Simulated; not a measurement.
**Cl on TiGe2 (010)**

The task, for TiGe2: compare the adsorption sites of Cl.

Computed with an electronic-structure code (DFT PBEsol, scalar-relativistic, plane waves, PAW, unless a step's input says otherwise).

5 further runs of the same task are left out: 5 set aside as unsound or not needed.

## Step 1: The structure to begin with

The structure is monoclinic, space group P2 (No. 3). Conventional cell: a = 4.940 Å, b = 23.549 Å, c = 4.940 Å, α = 90.00°, β = 119.30°, γ = 90.00°. Ti (site symmetry 2) has 8 Ge at 2.61 to 2.88 Å in its first shell of neighbours. Ge (site symmetry 1) has 4 Ti at 2.61 to 2.88 Å and 4 Ge at 2.62 to 2.87 Å in its first shell of neighbours. Ti (site symmetry 2) has 10 Ge at 2.61 to 2.88 Å in its first shell of neighbours. Ge (site symmetry 1) is surrounded by 5 Ti at 2.60 to 2.88 Å and 5 Ge at 2.62 to 2.87 Å. Ti (site symmetry 2) has 10 Ge at 2.60 to 2.91 Å in its first shell of neighbours. Around Ge (site symmetry 1) lie 5 Ti at 2.55 to 2.91 Å and 5 Ge at 2.69 to 2.96 Å. Around Ti (site symmetry 2) lie 8 Ge at 2.55 to 2.95 Å. Ge (site symmetry 1) has 4 Ge at 2.69 to 3.01 Å and 4 Ti at 2.70 to 2.95 Å in its first shell of neighbours.

As a file:

```cif
data_structure
_symmetry_space_group_name_H-M 'P 1'
_symmetry_Int_Tables_number 1
_cell_length_a 4.9924
_cell_length_b 4.9400
_cell_length_c 23.5494
_cell_angle_alpha 90.000
_cell_angle_beta 90.000
_cell_angle_gamma 120.351
_cell_volume 501.19
loop_
_atom_site_label
_atom_site_type_symbol
_atom_site_fract_x
_atom_site_fract_y
_atom_site_fract_z
_atom_site_occupancy
Ti1 Ti 0.00000 0.50000 0.36094 1
Ge1 Ge 0.66833 0.83665 0.36094 1
Ge2 Ge 0.33167 0.16335 0.36094 1
Ti2 Ti 0.50000 0.00000 0.45365 1
Ge3 Ge 0.83167 0.66335 0.45365 1
Ge4 Ge 0.16833 0.33665 0.45365 1
Ti3 Ti 0.50000 0.50000 0.54611 1
Ge5 Ge 0.17464 0.83146 0.54907 1
Ge6 Ge 0.82536 0.16854 0.54907 1
Ti4 Ti 0.00000 0.00000 0.63751 1
Ge7 Ge 0.34895 0.66655 0.64484 1
Ge8 Ge 0.65105 0.33345 0.64484 1
```


This (010) slab, 6.5 Å thick as cut, with 17 Å of vacuum; its outer planes are TiGe2 (top) and TiGe2 (bottom), was relaxed beforehand with its lower half held: -43925.0608 eV, work function 4.12 eV (top face), 3.85 eV (bottom face), dipole along +c -0.032 e·Å per cell.

## Step 2: Cl put at a top (Ge) site

Input file input.yaml:

```yaml
crystal:
  lattice:
    - [4.9923952382, 0.0, 0.0]
    - [-2.4961976191, 4.2629633775, 0.0]
    - [0.0, 0.0, 25.5493974825]
  atoms:
    - { symbol: Ti, position: [0.0, 0.5, 0.3326888631] }
    - { symbol: Ge, position: [0.6683267701, 0.8366535403, 0.3326888631] }
    - { symbol: Ge, position: [0.3316732299, 0.1633464597, 0.3326888631] }
    - { symbol: Ti, position: [0.5, 0.0, 0.4181363768] }
    - { symbol: Ge, position: [0.8316732299, 0.6633464597, 0.4181363768] }
    - { symbol: Ge, position: [0.1683267701, 0.3366535403, 0.4181363768] }
    - { symbol: Ti, position: [0.5, 0.5, 0.5033624831] }
    - { symbol: Ge, position: [0.1746392336, 0.8314632434, 0.5060926358] }
    - { symbol: Ge, position: [0.8253607664, 0.1685367566, 0.5060926358] }
    - { symbol: Ti, position: [0.0, 0.0, 0.5876091792] }
    - { symbol: Ge, position: [0.3489509068, 0.6665453037, 0.5943664829] }
    - { symbol: Ge, position: [0.6510490932, 0.3334546963, 0.5943664829] }
    - { symbol: Cl, position: [0.3489509068, 0.6665453037, 0.6812569859] }
basis:
  ecutwfc: 420
kpoints:
  mp_grid: { grid: [7, 7, 1] }
hamiltonian:
  xc: pbesol
scf:
  occupations: { method: gaussian, width: 0.1 }
output:
  forces: true
  eigenvalues: true
  write_density: true
  write_potential: true
  elf: true
  volumetric_format: npy
relax:
  adjacent_minimum: "off"
  f_tol: 0.03
  max_steps: 70
  constraints: [{ sites: [0, 1, 2, 3, 4, 5] }]
efield:
  axis: 3
  dipole_correction: true
  ramp_width: 0.04
```

Launch:

```console
> dft run input.yaml --threads 2 --pin off --max-ram 5120MiB --backend cpu --events-out ev --progress --plain --runs-dir out
```

Log:

```text
Warning: RAYON_NUM_THREADS=2 ignored (pool sized by the plan → 2); use --threads N
Engine: dft, x86_64-unknown-linux-gnu
Pseudopotentials: kind: paw
Pseudopotential: Ti, paw, valence charge 12, recommended cutoff 420 eV (normal), Ti.paw
Pseudopotential: Ge, paw, valence charge 14, recommended cutoff 420 eV (normal), Ge.paw
Pseudopotential: Cl, paw, valence charge 7, recommended cutoff 420 eV (normal), Cl.paw
Functional definition: PBEsol
  exchange = pbesol_x
  correlation = pbesol_c
Crystal: 13 atoms, lattice volume = 543.752 Å³
Basis set: ecut = 420 eV, 10619 PW (Γ), exchange–correlation on 72×72×360 points (8 copies of the dense FFT grid, shifted against one another)
Bands: 101, of which v1, the nominal top of the filled ones, is band 84 counted from 1 (83 counted from 0)
Symmetry: 1 space group operations
Space group: P1 (ITA 1), of the structure as read, at distance tolerance 8.2e-5 Å
k-points: 25 of 49 (time reversal used)
Non-local potential: Ti, projectors of the file, l = 0: 3, l = 1: 2, l = 2: 3, l = 3: 1
Non-local potential: Ge, projectors of the file, l = 0: 2, l = 1: 2, l = 2: 3, l = 3: 1
Non-local potential: Cl, projectors of the file, l = 0: 2, l = 1: 2, l = 2: 2
PAW form: soft (Blöchl's): semilocal exchange-correlation on the pseudo side does not see the compensation charge
PAW frozen core: Ti, regenerated for the run's functional, and the local potential with it (the file was generated under x = pbe(κ = 0.804, μ = 0.2195149727645171), c = pbe(β = 0.06672455060314922))
PAW frozen core: Ge, regenerated for the run's functional, and the local potential with it (the file was generated under x = pbe(κ = 0.804, μ = 0.2195149727645171), c = pbe(β = 0.06672455060314922))
PAW frozen core: Cl, regenerated for the run's functional, and the local potential with it (the file was generated under x = pbe(κ = 0.804, μ = 0.2195149727645171), c = pbe(β = 0.06672455060314922))
PAW one-centre angular grid: Ti, 590 points (default); XC on 64 Gauss nodes
PAW one-centre angular grid: Ge, 590 points (default); XC on 64 Gauss nodes
PAW one-centre angular grid: Cl, 110 points (default); XC on 64 Gauss nodes
Initial density: superposition of atomic densities (neutral atoms: chi_scale 0, normalization atom), corrected by the library's trained network
Initial wavefunctions: pseudopotential atomic-orbital guess
Functional: x = pbesol(κ = 0.804, μ = 0.12345679012345678), c = pbesol(β = 0.046)
SCF iter   1: F=—  HF=-44987.120357 eV  |F-HF|=—  |Δ(HF+E_count)|=         —  Δρ=5.63e-3  dr2=8.37e-1  ethr=1.77e-3  p=-0.178 e·Å  D=-5.92e-2 V/Å  ΔV_dip=1.51 eV  dr2_dipole=2.08e-1  V_vac-E_F(+/−)=5.71/4.19 eV  ⟨swp⟩=7.7  Hψ=10748  notcnv=0
efield: sawtooth ramp at fractional position 0.9870 (placed from the atoms, in the widest stretch of the axis that holds none; the zero of the levels goes with the place), width 0.0400; the density the first Hamiltonian is built on has a dipole p = -0.178 e·Å; the dipole correction subtracts the counter field D = -5.92e-2 V/Å, which shifts the + side's vacuum level by +1.51 eV against the − side's; the planar-averaged density in the ramp window peaks in size at 1.4e-5 e/Å³
preconditioner: auto → LDOS  [metal: Δε(μ)=0.036 eV  Ē_g=18.068 eV  σ=0.100 eV  W_gap=0.20  n_scr=96 (ndim 8)  ℏωp=18.5 eV  f_vac=0.561  D(μ)=8.96/eV (n_scr^D=56)  β→1.0]
SCF iter   2: F=—  HF=-44987.101014 eV  |F-HF|=—  |Δ(HF+E_count)|=   1.93e-2  Δρ=2.68e-3  dr2=8.15e-2  ethr=5.01e-4  p=-0.151 e·Å  D=-5.03e-2 V/Å  ΔV_dip=1.29 eV  dr2_dipole=1.27e-2  V_vac-E_F(+/−)=5.18/3.89 eV  ⟨swp⟩=2.0  Hψ=3582  notcnv=0  defer=233
SCF iter   3: F=—  HF=-44987.088544 eV  |F-HF|=—  |Δ(HF+E_count)|=   1.25e-2  Δρ=7.81e-4  dr2=6.46e-3  ethr=4.88e-5  p=-0.175 e·Å  D=-5.82e-2 V/Å  ΔV_dip=1.49 eV  dr2_dipole=9.74e-4  V_vac-E_F(+/−)=5.37/3.89 eV  ⟨swp⟩=3.0  Hψ=5100  notcnv=0  defer=233
SCF iter   4: F=—  HF=-44987.087062 eV  |F-HF|=—  |Δ(HF+E_count)|=   1.48e-3  Δρ=2.04e-4  dr2=5.19e-4  ethr=3.87e-6  p=-0.171 e·Å  D=-5.68e-2 V/Å  ΔV_dip=1.45 eV  dr2_dipole=5.62e-5  V_vac-E_F(+/−)=5.32/3.87 eV  ⟨swp⟩=2.1  Hψ=4102  notcnv=0  defer=233
SCF iter   5: F=—  HF=-44987.087067 eV  |F-HF|=—  |Δ(HF+E_count)|=   5.36e-6  Δρ=5.75e-5  dr2=3.42e-5  ethr=3.11e-7  p=-0.172 e·Å  D=-5.72e-2 V/Å  ΔV_dip=1.46 eV  dr2_dipole=5.11e-7  V_vac-E_F(+/−)=5.33/3.87 eV  ⟨swp⟩=2.8  Hψ=3092  notcnv=0  defer=233
SCF iter   6: F=-44987.087073 eV  HF=-44987.087076 eV  |F-HF|=2.88e-6  |Δ(HF+E_count)|=   9.10e-6  Δρ=2.24e-5  dr2=5.80e-6  ethr=1.35e-8  p=-0.172 e·Å  D=-5.72e-2 V/Å  ΔV_dip=1.46 eV  dr2_dipole=2.11e-7  V_vac-E_F(+/−)=5.33/3.87 eV  ⟨swp⟩=21.8  Hψ=28448  notcnv=0
SCF 1 converged in 6 iterations: F = -44987.087073 eV  dr2 = 5.80e-6
relax step   1: F+E_penalty+E_count = -44987.08707312 eV  Δ(F+E_penalty+E_count) = +0.000e0 eV  max|allowed force component| = 6.652e-1 eV/Å  Δτ_max = 0.0000 Å  (6 SCF iters, dr2 threshold 2.25e-5 eV, accepted)
[... from here on, the SCF cycles and remarks between the steps are left out, and one step in 2 is shown ...]
relax step   2: F+E_penalty+E_count = -44987.30661664 eV  Δ(F+E_penalty+E_count) = -2.195e-1 eV  max|allowed force component| = 4.956e-1 eV/Å  Δτ_max = 0.1927 Å  (6 SCF iters, dr2 threshold 2.77e-5 eV, accepted)
relax step   4: F+E_penalty+E_count = -44987.51227442 eV  Δ(F+E_penalty+E_count) = -6.986e-2 eV  max|allowed force component| = 2.012e-1 eV/Å  Δτ_max = 0.1908 Å  (6 SCF iters, dr2 threshold 3.40e-5 eV, accepted)
relax step   6: F+E_penalty+E_count = -44987.60976400 eV  Δ(F+E_penalty+E_count) = -4.805e-2 eV  max|allowed force component| = 2.608e-1 eV/Å  Δτ_max = 0.1916 Å  (5 SCF iters, dr2 threshold 1.21e-5 eV, accepted)
relax step   8: F+E_penalty+E_count = -44987.79751324 eV  Δ(F+E_penalty+E_count) = -1.036e-1 eV  max|allowed force component| = 4.898e-1 eV/Å  Δτ_max = 0.2000 Å  (5 SCF iters, dr2 threshold 1.00e-4 eV, accepted)
relax step  10: F+E_penalty+E_count = -44988.11141962 eV  Δ(F+E_penalty+E_count) = -1.530e-1 eV  max|allowed force component| = 4.812e-1 eV/Å  Δτ_max = 0.1965 Å  (5 SCF iters, dr2 threshold 1.00e-4 eV, accepted)
relax step  12: F+E_penalty+E_count = -44988.29479934 eV  Δ(F+E_penalty+E_count) = -6.187e-2 eV  max|allowed force component| = 5.689e-1 eV/Å  Δτ_max = 0.1987 Å  (5 SCF iters, dr2 threshold 8.63e-5 eV, accepted)
relax step  14: F+E_penalty+E_count = -44988.36743715 eV  Δ(F+E_penalty+E_count) = -2.692e-2 eV  max|allowed force component| = 1.719e-1 eV/Å  Δτ_max = 0.2000 Å  (7 SCF iters, dr2 threshold 3.34e-6 eV, accepted)
relax step  16: F+E_penalty+E_count = -44988.40976177 eV  Δ(F+E_penalty+E_count) = -1.659e-2 eV  max|allowed force component| = 4.336e-2 eV/Å  Δτ_max = 0.2000 Å  (6 SCF iters, dr2 threshold 9.76e-7 eV, accepted)
relax step  18: F+E_penalty+E_count = -44988.41902540 eV  Δ(F+E_penalty+E_count) = -2.195e-3 eV  max|allowed force component| = 1.721e-1 eV/Å  Δτ_max = 0.1948 Å  (5 SCF iters, dr2 threshold 3.71e-6 eV, accepted)
relax step  20: F+E_penalty+E_count = -44988.42199493 eV  Δ(F+E_penalty+E_count) = -8.275e-6 eV  max|allowed force component| = 5.739e-3 eV/Å  Δτ_max = 0.0000 Å  (4 SCF iters, accepted)
WARN: The output density's exchange-correlation potential varies sharply where the density is thin. Do not read a vacuum level from v_tot or v_xc, or from such a field of the output density. On a cell that repeats whose density bears no net charge and no dipole along the vacuum's axis use v_es (v_loc + v_h of the components); under efield.dipole_correction with no amplitude use v_es + v_field, which holds any external_charges[].barrier, or the levels of the report's work_function block, which leave it out; under a non-zero efield.amplitude the vacuum is tilted and has no level; on a cell that repeats and bears such a dipole with no correction it is tilted too, and efield.dipole_correction with no amplitude gives each side of its ramp a level where efield: is served; in a cell that repeats whose density bears a net charge (total_charge, or a fill off its count) it is curved and has none; of a slab under crystal.periodic whose density bears no net charge use v_es, which has a level on each side, short of where the two are joined; of another it falls or rises all the way out and has none; of a slab beside external_charges read slab_vacuum_level instead, which it has where they leave it neutral. The grid or the basis barely resolves most such structure, and the values can differ between equally converged runs; as a rule a tighter scf.convergence.dr2_threshold does not remove it. Where the density itself ripples (under the LDA too) a higher basis.ecutwfc lessens it. The files hold the spikes' plane waves up to the density's cutoff. Files: v_tot_of_output_density and the like, and their columns of v_z.tsv (output.write_potential); v_xc_of_output_density and the like, and their columns of v_comp_z.tsv (output.write_potential_components). Measured: with its Gaussian average of σ = 0.25 Å subtracted twice, the exchange-correlation potential is over 0.1 eV at 707 of the grid points where the equally averaged density (valence and model cores) is under 1e-3 e/Å³, and 0.475 eV at the most among them, at an averaged density of 9.6e-4 e/Å³. The input density's (outcome.potential() and, of a run that writes arrays, v_tot and v_xc) is over 0.1 eV, so measured, at 709 points of its own thin density, 0.475 eV at the most. See output.write_potential in the manual, Limitations
SCF converged after 4 iterations
Free energy (F): -44988.421995 eV
Harris-Foulkes:  -44988.421995 eV  (|F-HF|=6.41e-9)
Internal energy: -44988.371246 eV  (E = F + TS)
E sigma→0 (E₀):  -44988.396620 eV
Entropy (-TS):   -0.050749 eV (-3.904 meV/atom)
Fermi energy:    2.203193 eV
Dipole field:    D = -0.066166 V/Å  (p = -0.198828 e·Å, saw-weighted, corrected)
Work function:   Φ+ = 5.5458 eV   Φ− = 3.8552 eV
Levels:          The Fermi level and band energies are counted from a zero that moves with the ramp; work functions are not
--- Per-component energies (eV) ---
  E_band       = -3094.579443
  E_kinetic    = 2145.509208
  E_local      = -224265.674610  (includes V_loc(G=0)·N_el)
  E_nonlocal   = 3421.444284
  E_hartree    = 109957.585165
  E_xc         = -1097.011309
  E_vxc        = -1130.792124  (∫ρ·V_xc dr)
  E_paw        = -20556.759112  (= ΣΔE_a)
  E_vpaw       = -3170.150754  (= ΣTr[D̂ρ^β])
  E_aug_tail   = 0.002795  (compensation charges beyond the density's cutoff)
  E_efield     = 0.006578  (sawtooth field / dipole correction)
  E_vefield    = -10.073744  (∫n·V_field dr)
  E_ewald      = 85398.546298
  E_core_change = 7.979459  (= ΣΔE_core)
  E_smearing   = -0.050749  (= −TS)
  E_closure    = -0.000000  (closes the sum)
  Σ components = -44988.421995   (vs F -44988.421995, Δ=0.00e0)
--- Forces (eV/Å), atoms counted from 1 ---
  atom   1  Ti     0.00099732     0.00212550     0.61689708
  atom   2  Ge    -0.01458291    -0.18720911    -0.43284404
  atom   3  Ge     0.01359955     0.18555158    -0.43321905
  atom   4  Ti    -0.00001713     0.00126495     0.45101394
  atom   5  Ge    -0.13753902    -0.00285220    -0.09961042
  atom   6  Ge     0.13866620     0.00640871    -0.10168100
  atom   7  Ti    -0.00219735    -0.00450154    -0.00472061
  atom   8  Ge     0.00130652     0.00256479    -0.00079566
  atom   9  Ge    -0.00019105     0.00573893     0.00326675
  atom  10  Ti     0.00118874    -0.00431765     0.00137764
  atom  11  Ge    -0.00333443    -0.00312666    -0.00227833
  atom  12  Ge     0.00386702    -0.00303712     0.00222134
  atom  13  Cl    -0.00174262     0.00139244     0.00041456
  max |Σ_I F_I| component: 4.22e-5 eV/Å
--- Band table (eV; the first three rows and the last of 25) ---
[... 4 lines left out ...]
--- Relaxed structure (20 steps of the walk, 20 accepted, 0 SCFs on fresh bases) ---
  F+E_penalty+E_count = -44988.42199493 eV   max|allowed force component| = 5.739e-3 eV/Å
  atoms:
    - { symbol: Ti, position: [0.0, 0.5, 0.33268886310000007] }
    - { symbol: Ge, position: [0.6683267701, 0.8366535403, 0.33268886310000007] }
    - { symbol: Ge, position: [0.33167322990000003, 0.1633464597, 0.33268886310000007] }
    - { symbol: Ti, position: [0.5, 0.0, 0.41813637680000004] }
    - { symbol: Ge, position: [0.8316732299, 0.6633464597000001, 0.41813637680000004] }
    - { symbol: Ge, position: [0.16832677010000002, 0.33665354030000005, 0.41813637680000004] }
    - { symbol: Ti, position: [0.5000397243834473, 0.5006787800797083, 0.504890442370483] }
    - { symbol: Ge, position: [0.17339248268749105, 0.8393228789142214, 0.5056403731343285] }
    - { symbol: Ge, position: [0.8267453156058647, 0.16127918280131584, 0.5055385967327329] }
    - { symbol: Ti, position: [0.0007110133536036431, 0.0015304659298758683, 0.5947441970223012] }
    - { symbol: Ge, position: [0.33051715558862493, 0.6806112920038642, 0.5909110780749715] }
    - { symbol: Ge, position: [0.673058358830068, 0.3239046993672591, 0.5907302745895271] }
    - { symbol: Cl, position: [0.0031355906378797353, 0.002981387053715145, 0.6813712653225231] }
```

Run time: 14 min. Hardware: 2 threads of Intel Xeon 6975P-C (Granite Rapids), shared host; peak memory 1.7 GiB.

Step by step:

| step | energy from step 1 (eV/cell) | largest force component (eV/Å) |
| --- | --- | --- |
| 1 | 0.0000 | 0.6652 |
| 2 | -0.2195 | 0.4956 |
| 3 | -0.3553 | 0.3022 |
| 4 | -0.4252 | 0.2012 |
| 5 | -0.4746 | 0.1655 |
| 6 | -0.5227 | 0.2608 |
| 7 | -0.6069 | 0.4190 |
| 8 | -0.7104 | 0.4898 |
| 9 | -0.8713 | 0.5966 |
| 10 | -1.0243 | 0.4812 |
| 11 | -1.1459 | 0.3759 |
| 12 | -1.2077 | 0.5689 |
| 13 | -1.2534 | 0.1813 |
| 14 | -1.2804 | 0.1719 |
| 15 | -1.3061 | 0.0733 |
| 16 | -1.3227 | 0.0434 |
| 17 | -1.3298 | 0.1029 |
| 18 | -1.3320 | 0.1721 |
| 19 | -1.3349 | 0.0058 |
| 20 | -1.3349 | 0.0057 |

Step 1 is the start.

The cell repeats along c, and a dipole correction in the vacuum removes the field between the copies.

Atoms 1, 2, 3, 4, 5, 6, counted from 1, stay fixed.

Read from this run: work function 5.55 eV (top face), 3.86 eV (bottom face); dipole along +c -0.199 e·Å per cell.

Plane-averaged electrostatic potential energy of an electron across the slab, counted from the Fermi level:

z (Å), V (eV) and a bar:
```
     2.55       3.85 ###########################
     2.84       3.85 ###########################
     3.41       3.85 ###########################
     3.69       3.85 ###########################
     4.26       3.85 ###########################
     4.54       3.85 ###########################
     5.11       3.84 ###########################
     5.39       3.83 ###########################
     5.96       3.77 ###########################
     6.25       3.67 ###########################
     6.81       3.10 ##########################
     7.10       2.33 #########################
     7.66      -2.54 #################
     7.95      -7.80 #########
     8.52     -13.32 
     8.80     -11.47 ###
     9.37      -2.47 #################
     9.65      -1.20 ###################
    10.22      -9.21 #######
    10.50     -12.68 #
    11.07     -10.36 #####
    11.36      -5.57 ############
    11.92      -1.20 ###################
    12.21      -4.97 #############
    12.77     -12.97 #
    13.06     -12.91 #
    13.63      -4.84 #############
    13.91      -1.29 ###################
    14.48      -6.11 ###########
    14.76     -10.75 ####
    15.33     -12.46 #
    15.61      -8.85 #######
    16.18       0.72 ######################
    16.47       2.43 #########################
    17.03       0.61 ######################
    17.32      -0.30 #####################
    17.88       1.80 ########################
    18.17       3.91 ###########################
    18.74       5.33 ##############################
    19.02       5.46 ##############################
    19.59       5.53 ##############################
    19.87       5.54 ##############################
    20.44       5.54 ##############################
    20.72       5.55 ##############################
    21.29       5.55 ##############################
    21.58       5.55 ##############################
    22.14       5.55 ##############################
    22.43       5.55 ##############################
    22.99       5.55 ##############################
    23.28       5.55 ##############################
```

Density in a lattice plane of the grid's cell (edges 4.99 and 25.55 Å, at 0.000 of the third edge), which holds Ti and Cl.

Ten even steps from ' ' (0.00 e/Å³) to '@' (9.89 e/Å³):
```
            
            
            
            
            
..          
..          
@@          
            
            
      ..    
      ++    
            
            
            
            
            
            
            
            
```
Columns run along the first of these edges and rows up along the second, over one cell in 6 and 20 even steps from the bottom left corner. Atoms in the plane (fractional): Ti at (0.50, 0.42), Ti at (0.00, 0.59), Cl at (0.00, 0.68).

ELF in the same plane.

Ten even steps from ' ' (0.00) to '@' (0.87):
```
            
            
            
            
--::      ::
@@@@--  --@@
@@%%  ..  ##
  ====++====
..====..====
--==========
..--..--..--
::--::**::--
::==++==++==
==****--****
  ..::..::..
            
            
            
            
            
```
Columns run along the first of these edges and rows up along the second, over one cell in 6 and 20 even steps from the bottom left corner. Atoms in the plane (fractional): Ti at (0.50, 0.42), Ti at (0.00, 0.59), Cl at (0.00, 0.68).

Both are smooth fields of the valence electrons: close to the nuclei they are not physical.

Outside the cores ELF peaks at 0.89 in the shell around Cl, 0.8 Å from Cl; 0.67 beside Ge, off the lines to its neighbours, 1.3 Å from Ge; 0.60 on the Ge–Ge line, 1.3 Å from Ge.

(Continued in part 2 of 2.)
